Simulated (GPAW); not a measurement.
Here is a GPAW 26.7.0 calculation.

run.py

```python
from ase import Atoms
from ase.calculators.mixing import SumCalculator
from ase.filters import FrechetCellFilter
from ase.io import write
from ase.optimize import BFGS
from dftd4.ase import DFTD4
from gpaw import GPAW, PW, setup_paths

setup_paths.insert(0, '.')

atoms = Atoms(['Ge', 'Ga'],
              cell=[[0.0, 2.897844, 2.897844],
                    [2.897844, 0.0, 2.897844],
                    [2.897844, 2.897844, 0.0]],
              scaled_positions=[[0.0, 0.0, 0.0],
                                [0.25, 0.25, 0.25]],
              pbc=True)

calc = GPAW(mode=PW(600),
            xc='PBEsol',
            kpts={'size': (8, 8, 8), 'gamma': True},
            occupations={'name': 'fermi-dirac', 'width': 0.05},
            nbands=11,
            convergence={'density': 1e-05, 'forces': 0.0001},
            maxiter=150,
            txt='gpaw.txt')
atoms.calc = SumCalculator([calc, DFTD4(method='pbesol')])
opt = BFGS(FrechetCellFilter(atoms), trajectory='relax.traj', logfile='-')
done = opt.run(fmax=0.02, steps=60)
calc.write('gs.gpw')
write('result.traj', atoms)
print('Converged:', done)
print('Cell:', atoms.cell.cellpar().round(4))
print('Volume:', round(atoms.get_volume(), 4))
print(atoms.get_scaled_positions().round(5))
```

Potentials or basis: PAW data sets generated in the run's folder for this functional, pw.

Command:

```bash
$ gpaw-setup -f PBEsol Ga Ge
$ OMP_NUM_THREADS=1 python run.py
```

**Question.** Predict the band gap on the k mesh.

**Answer.** None (metal or under the smearing width).

**Question.** Predict the relaxed volume.

**Answer.** 23.02 Å³/atom.

**Question.** Predict the space group after relaxing (to 0.05 Å).

**Answer.** F-43m (No. 216).

Step by step:
| step | energy change (eV) | largest force (eV/Å) | pressure (GPa) | volume (Å³) |
| --- | --- | --- | --- | --- |
| 1 | 0.0000 | 0.0000 | -2.93 | 48.67 |
| 2 | -0.0078 | 0.0000 | -2.49 | 48.21 |
| 3 | -0.0251 | 0.0000 | 0.24 | 45.84 |
| 4 | -0.0253 | 0.0000 | -0.01 | 46.03 |

Caveat: the real-space grid changes only in steps as the cell moves; pairwise dispersion overbinds metals, which lowers pressure and volume.

Run time: the PBEsol+D4 cell relaxation behind this (2 atoms in its input) needed 58 s of wall time on one thread of Arm Neoverse V2. The host was shared with other jobs, which can slow a run.
